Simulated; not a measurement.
# C3H10OSi: single points with varied inputs, part 2 of 2

Gaussian basis; the settings change from run to run. Earlier steps stand in the parts before.

**7. HSE06/cc-pVTZ**

Options: charge -1, multiplicity 2, restricted open-shell orbitals, D3(BJ) dispersion, the search for lower states set to full.

Contents of in.yaml:

```yaml
crystal:
  periodic: [false, false, false]
  atoms:
    - {symbol: C, position_ang: [-0.900149, -0.007868, 1.369521]}
    - {symbol: C, position_ang: [0.301742, 0.292668, 0.477513]}
    - {symbol: C, position_ang: [1.194181, -0.935300, 0.312237]}
    - {symbol: Si, position_ang: [-0.227945, 0.975097, -1.187513]}
    - {symbol: O, position_ang: [-1.134936, -0.108097, -2.046791]}
    - {symbol: H, position_ang: [-1.541975, -0.770210, 0.918448]}
    - {symbol: H, position_ang: [-0.579932, -0.384422, 2.346420]}
    - {symbol: H, position_ang: [-1.514344, 0.879841, 1.540176]}
    - {symbol: H, position_ang: [0.895093, 1.092376, 0.943984]}
    - {symbol: H, position_ang: [0.646165, -1.758390, -0.157869]}
    - {symbol: H, position_ang: [2.074500, -0.725688, -0.301703]}
    - {symbol: H, position_ang: [1.546369, -1.300421, 1.282199]}
    - {symbol: H, position_ang: [0.990440, 1.351539, -1.965321]}
    - {symbol: H, position_ang: [-1.099806, 2.163801, -1.007220]}
    - {symbol: H, position_ang: [-0.671203, -0.815527, -2.494879]}
basis:
  gaussian: {orbitals: cc-pVTZ}
total_charge: -1
magnetization: {spin_polarized: false, initial_magnetization: 1}
hamiltonian: {xc: {name: HSE06}, dispersion: d3bj}
scf: {lower_state_search: full}
```

Command:

```
$ dft run in.yaml --threads 4 --pin off --events-out ev --progress --plain --max-ram 10444MiB
```

What it wrote, cut to the lines that bear on the results:

```text
Functional definition: HSE06
  name "HSE06"
  cite "Heyd, Scuseria & Ernzerhof, J. Chem. Phys. 118, 8207 (2003) doi:10.1063/1.1564060"
  cite "Krukau, Vydrov, Izmaylov & Scuseria, J. Chem. Phys. 125, 224106 (2006) doi:10.1063/1.2404663"
  cite "Heyd & Scuseria, J. Chem. Phys. 120, 7274 (2004) doi:10.1063/1.1668634"
  cite "Ernzerhof & Perdew, J. Chem. Phys. 109, 3313 (1998) doi:10.1063/1.476928"
  cite "Perdew, Burke & Ernzerhof, Phys. Rev. Lett. 77, 3865 (1996) doi:10.1103/PhysRevLett.77.3865"
  parent pbe
[...]
  # The whole range is PBE's own exchange, as in plane waves. The composition of these papers is wPBEh.
[...]
1570 factors; their error is unknown
132 factors; integrals over basis functions are off by at most 3.7e-7 eV
[...]
mean field -13190.53592112 eV, -484.7432542350 hartree, gradient 4.9e-5 eV, S^2 0.750000; 9 other end points of the search recorded, 0 dependent functions left out
reference -13190.53597510 eV, -484.7432562184 hartree; 26, 25 occupied and 268, 269 virtual orbitals, 1570 factors
Total energy: -13190.75337341 eV, -484.7512454589 hartree
```

Run time: 26 s. Hardware: 4 threads of Arm Neoverse V2, shared host; peak memory 1.2 GiB.

**8. BLYP/aug-pcseg-2**

Set apart from the defaults: coordinates scaled by 1.05, density fitting with cc-pVTZ-jkfit, D3(BJ) dispersion.

Contents of in.yaml:

```yaml
crystal:
  periodic: [false, false, false]
  atoms:
    - {symbol: C, position_ang: [-0.945156, -0.008261, 1.437997]}
    - {symbol: C, position_ang: [0.316829, 0.307302, 0.501389]}
    - {symbol: C, position_ang: [1.253890, -0.982065, 0.327849]}
    - {symbol: Si, position_ang: [-0.239342, 1.023852, -1.246889]}
    - {symbol: O, position_ang: [-1.191683, -0.113502, -2.149131]}
    - {symbol: H, position_ang: [-1.619073, -0.808720, 0.964370]}
    - {symbol: H, position_ang: [-0.608929, -0.403643, 2.463741]}
    - {symbol: H, position_ang: [-1.590062, 0.923833, 1.617185]}
    - {symbol: H, position_ang: [0.939848, 1.146995, 0.991183]}
    - {symbol: H, position_ang: [0.678473, -1.846309, -0.165763]}
    - {symbol: H, position_ang: [2.178225, -0.761973, -0.316789]}
    - {symbol: H, position_ang: [1.623688, -1.365442, 1.346309]}
    - {symbol: H, position_ang: [1.039962, 1.419116, -2.063587]}
    - {symbol: H, position_ang: [-1.154796, 2.271992, -1.057581]}
    - {symbol: H, position_ang: [-0.704763, -0.856303, -2.619623]}
basis:
  gaussian: {orbitals: aug-pcseg-2, fitting: {mean_field: cc-pVTZ-jkfit}}
hamiltonian: {xc: {name: BLYP}, dispersion: d3bj}
```

Launched as before.

What it wrote:

```text
Functional definition: BLYP
  name "BLYP"
  cite "Becke, Phys. Rev. A 38, 3098 (1988) doi:10.1103/PhysRevA.38.3098"
  cite "Lee, Yang & Parr, Phys. Rev. B 37, 785 (1988) doi:10.1103/PhysRevB.37.785"
  parameter beta = 0.0042
  parameter a = 0.04918
  parameter b = 0.132
  parameter c = 0.2533
  parameter d = 0.349
  exchange = b88_x(beta = beta)
  correlation = lyp_c(a = a, b = b, c = c, d = d)
737 factors; integrals over basis functions are off by at most 8.2e-1 eV
mean field evaluation 1: about -13176.6751 eV, gradient 1.0e2 eV
mean field evaluation 2: about -13049.7055 eV, gradient 2.3e2 eV
mean field evaluation 4: about -13198.3530 eV, gradient 2.8e1 eV
mean field evaluation 8: about -13199.9140 eV, gradient 1.7e-1 eV
mean field evaluation 16: about -13199.9173 eV, gradient 1.8e-4 eV
mean field -13199.91731876 eV, -485.0880142390 hartree, gradient 1.3e-5 eV, S^2 0.000000; 0 other end points of the search recorded, 0 dependent functions left out
reference -13199.91783214 eV, -485.0880331055 hartree; 25, 25 occupied and 439, 439 virtual orbitals, 737 factors
Total energy: -13200.56989301 eV, -485.1119959004 hartree
```

It took 6.5 s on 4 threads of Arm Neoverse V2, shared host; peak memory 1.2 GiB.

**9. B97/STO-3G**

This run has multiplicity 3, a point charge of 0.50 e beside it, the search for lower states set to full.

Contents of in.yaml:

```yaml
crystal:
  periodic: [false, false, false]
  atoms:
    - {symbol: C, position_ang: [-0.900149, -0.007868, 1.369521]}
    - {symbol: C, position_ang: [0.301742, 0.292668, 0.477513]}
    - {symbol: C, position_ang: [1.194181, -0.935300, 0.312237]}
    - {symbol: Si, position_ang: [-0.227945, 0.975097, -1.187513]}
    - {symbol: O, position_ang: [-1.134936, -0.108097, -2.046791]}
    - {symbol: H, position_ang: [-1.541975, -0.770210, 0.918448]}
    - {symbol: H, position_ang: [-0.579932, -0.384422, 2.346420]}
    - {symbol: H, position_ang: [-1.514344, 0.879841, 1.540176]}
    - {symbol: H, position_ang: [0.895093, 1.092376, 0.943984]}
    - {symbol: H, position_ang: [0.646165, -1.758390, -0.157869]}
    - {symbol: H, position_ang: [2.074500, -0.725688, -0.301703]}
    - {symbol: H, position_ang: [1.546369, -1.300421, 1.282199]}
    - {symbol: H, position_ang: [0.990440, 1.351539, -1.965321]}
    - {symbol: H, position_ang: [-1.099806, 2.163801, -1.007220]}
    - {symbol: H, position_ang: [-0.671203, -0.815527, -2.494879]}
basis:
  gaussian: {orbitals: STO-3G, point_charges: [{charge: 0.50, position_ang: [5.577, 0.634, 0.834]}]}
magnetization: {spin_polarized: true, initial_magnetization: 2}
hamiltonian: {xc: {name: B97}}
scf: {lower_state_search: full}
output: {forces: true}
```

Launched as before.

What it wrote, cut to the lines that bear on the results:

```text
Functional definition: B97
  name "B97"
  cite "Becke, J. Chem. Phys. 107, 8554 (1997) doi:10.1063/1.475007"
[...]
      + integral(e_c_pw_opposite_spin*poly(b97_u_opposite, cos0, cos1, cos2))
524 factors; integrals over basis functions are off by at most 3.4e-5 eV
[...]
mean field -13029.91733770 eV, -478.8406301654 hartree, gradient 3.2e-5 eV, S^2 2.000962; 10 other end points of the search recorded, 0 dependent functions left out
[...]
reference -13029.91735591 eV, -478.8406308344 hartree; 26, 24 occupied and 13, 15 virtual orbitals, 524 factors
Total energy: -13029.91735591 eV, -478.8406308344 hartree
Atom 0 at    -0.900149    -0.007868     1.369521 Å, force    -0.582945    -0.199392     0.447788 eV/Å
Atom 1 at     0.301742     0.292668     0.477513 Å, force     1.066624     1.530667     0.705953 eV/Å
[...]
Atom 5 at    -1.541975    -0.770210     0.918448 Å, force    -0.224813    -0.265887    -0.144113 eV/Å
Atom 6 at    -0.579932    -0.384422     2.346420 Å, force     0.113601    -0.116077     0.333963 eV/Å
Atom 7 at    -1.514344     0.879841     1.540176 Å, force    -0.169731     0.342037     0.035528 eV/Å
Atom 8 at     0.895093     1.092376     0.943984 Å, force     0.323243     0.041842     0.658205 eV/Å
Atom 9 at     0.646165    -1.758390    -0.157869 Å, force    -0.153622    -0.247206    -0.231165 eV/Å
Atom 10 at     2.074500    -0.725688    -0.301703 Å, force     0.269860     0.100439    -0.252827 eV/Å
Atom 11 at     1.546369    -1.300421     1.282199 Å, force     0.123952    -0.107251     0.372565 eV/Å
Atom 12 at     0.990440     1.351539    -1.965321 Å, force    -0.301945     0.363882     0.837529 eV/Å
Atom 13 at    -1.099806     2.163801    -1.007220 Å, force     1.074678     0.243875     0.387916 eV/Å
Atom 14 at    -0.671203    -0.815527    -2.494879 Å, force     4.753119    -8.799533    -5.790838 eV/Å
Dipole moment:    -0.046889    -0.197263    -0.112803 e Å
```

Run time: 12 s. Hardware: 4 threads of Arm Neoverse V2, shared host; peak memory 0.26 GiB.

Largest force 11.557 eV/Å, dipole 1.11 D, ⟨S²⟩ 2.001.

**10. wB97X-V/pcseg-2**

Set apart from the defaults: charge -1, multiplicity 2, coordinates scaled by 0.96.

Contents of in.yaml:

```yaml
crystal:
  periodic: [false, false, false]
  atoms:
    - {symbol: C, position_ang: [-0.864143, -0.007553, 1.314740]}
    - {symbol: C, position_ang: [0.289672, 0.280961, 0.458413]}
    - {symbol: C, position_ang: [1.146413, -0.897888, 0.299747]}
    - {symbol: Si, position_ang: [-0.218827, 0.936094, -1.140013]}
    - {symbol: O, position_ang: [-1.089539, -0.103774, -1.964920]}
    - {symbol: H, position_ang: [-1.480296, -0.739401, 0.881710]}
    - {symbol: H, position_ang: [-0.556735, -0.369045, 2.252564]}
    - {symbol: H, position_ang: [-1.453771, 0.844647, 1.478569]}
    - {symbol: H, position_ang: [0.859289, 1.048681, 0.906224]}
    - {symbol: H, position_ang: [0.620318, -1.688054, -0.151555]}
    - {symbol: H, position_ang: [1.991520, -0.696661, -0.289635]}
    - {symbol: H, position_ang: [1.484515, -1.248404, 1.230911]}
    - {symbol: H, position_ang: [0.950822, 1.297478, -1.886708]}
    - {symbol: H, position_ang: [-1.055814, 2.077249, -0.966931]}
    - {symbol: H, position_ang: [-0.644354, -0.782906, -2.395084]}
basis:
  gaussian: {orbitals: pcseg-2}
total_charge: -1
magnetization: {spin_polarized: true, initial_magnetization: 1}
hamiltonian: {xc: {name: wB97X-V}}
output: {forces: true}
```

Launched as before.

What it wrote, cut to the lines that bear on the results:

```text
Functional definition: wB97X-V
  name "wB97X-V"
  cite "Mardirossian & Head-Gordon, Phys. Chem. Chem. Phys. 16, 9904 (2014) doi:10.1039/C3CP54374A"
  cite "Becke, J. Chem. Phys. 107, 8554 (1997) doi:10.1063/1.475007"
  cite "Vydrov & Van Voorhis, J. Chem. Phys. 133, 244103 (2010) doi:10.1063/1.3521275"
[...]
      + integral(e_c_pw_opposite_spin*poly(b97_u_opposite, cos0, cos1)) + vv10(b, c)
1412 factors; their error is unknown
402 factors; integrals over basis functions are off by at most 7.0e-6 eV
[...]
mean field -13197.48602345 eV, -484.9986657845 hartree, gradient 2.6e-5 eV, S^2 0.750675; 6 other end points of the search recorded, 0 dependent functions left out
[...]
reference -13197.48602448 eV, -484.9986658223 hartree; 26, 25 occupied and 268, 269 virtual orbitals, 1412 factors
Total energy: -13197.48602448 eV, -484.9986658223 hartree
[...]
Atom 5 at    -1.480296    -0.739401     0.881710 Å, force    -1.007948    -1.200911    -0.721420 eV/Å
Atom 6 at    -0.556735    -0.369045     2.252564 Å, force     0.502541    -0.652254     1.670527 eV/Å
Atom 7 at    -1.453771     0.844647     1.478569 Å, force    -1.067381     1.424763     0.306294 eV/Å
Atom 8 at     0.859289     1.048681     0.906224 Å, force     0.941911     1.273639     0.800470 eV/Å
Atom 9 at     0.620318    -1.688054    -0.151555 Å, force    -0.708075    -1.299247    -0.895175 eV/Å
Atom 10 at     1.991520    -0.696661    -0.289635 Å, force     1.317009     0.161320    -1.061665 eV/Å
Atom 11 at     1.484515    -1.248404     1.230911 Å, force     0.668126    -0.637450     1.796438 eV/Å
Atom 12 at     0.950822     1.297478    -1.886708 Å, force     1.121587     0.594909    -0.488851 eV/Å
Atom 13 at    -1.055814     2.077249    -0.966931 Å, force    -0.800139     1.226230     0.294275 eV/Å
Atom 14 at    -0.644354    -0.782906    -2.395084 Å, force     1.718384    -2.907202    -1.750110 eV/Å
Dipole moment:     0.140474     0.689294     1.056158 e Å
```

Wall time 30 s (4 threads of Arm Neoverse V2, shared host); peak memory 1.4 GiB.

Largest force 3.804 eV/Å, ⟨S²⟩ 0.751.

**11. The runs in one table**

| level | charge | multiplicity | geometry | functions | energy (eV) | time |
| --- | --- | --- | --- | --- | --- | --- |
| RPBE/x2c-TZVPPall | -1 | 2 | shaken | 306 | -13215.420 | 6 s |
| SPW92/aug-cc-pVDZ | 0 | 3 | relaxed | 209 | -13116.859 | 18 s |
| BCCD(T)/6-31G | 0 | 3 | relaxed | 69 | -13152.962 | 18 s |
| HSE06/def2-mTZVPP | 0 | 1 | shaken | 158 | -13179.830 | 1.6 s |
| RPA/def2-SVPD | 0 | 3 | relaxed | 187 | -13178.821 | 39 s |
| HSE06/cc-pVTZ | -1 | 2 | relaxed | 294 | -13190.753 | 26 s |
| BLYP/aug-pcseg-2 | 0 | 1 | scaled | 464 | -13200.570 | 6.5 s |
| B97/STO-3G | 0 | 3 | relaxed, point charge | 39 | -13029.917 | 12 s |
| wB97X-V/pcseg-2 | -1 | 2 | scaled | 294 | -13197.486 | 30 s |

**12. Summary of results**

This closing draws on all 2 parts.

```
quantity                     value
    runs                         9
quickest  HSE06/def2-mTZVPP, 1.6 s
 slowest       RPA/def2-SVPD, 39 s
```

The runs differ in state or geometry as well as level, so their energies can't be set against each other. Run time spans a factor of 25, from HSE06/def2-mTZVPP to RPA/def2-SVPD. The jobs differ in tasks and options as well as level.
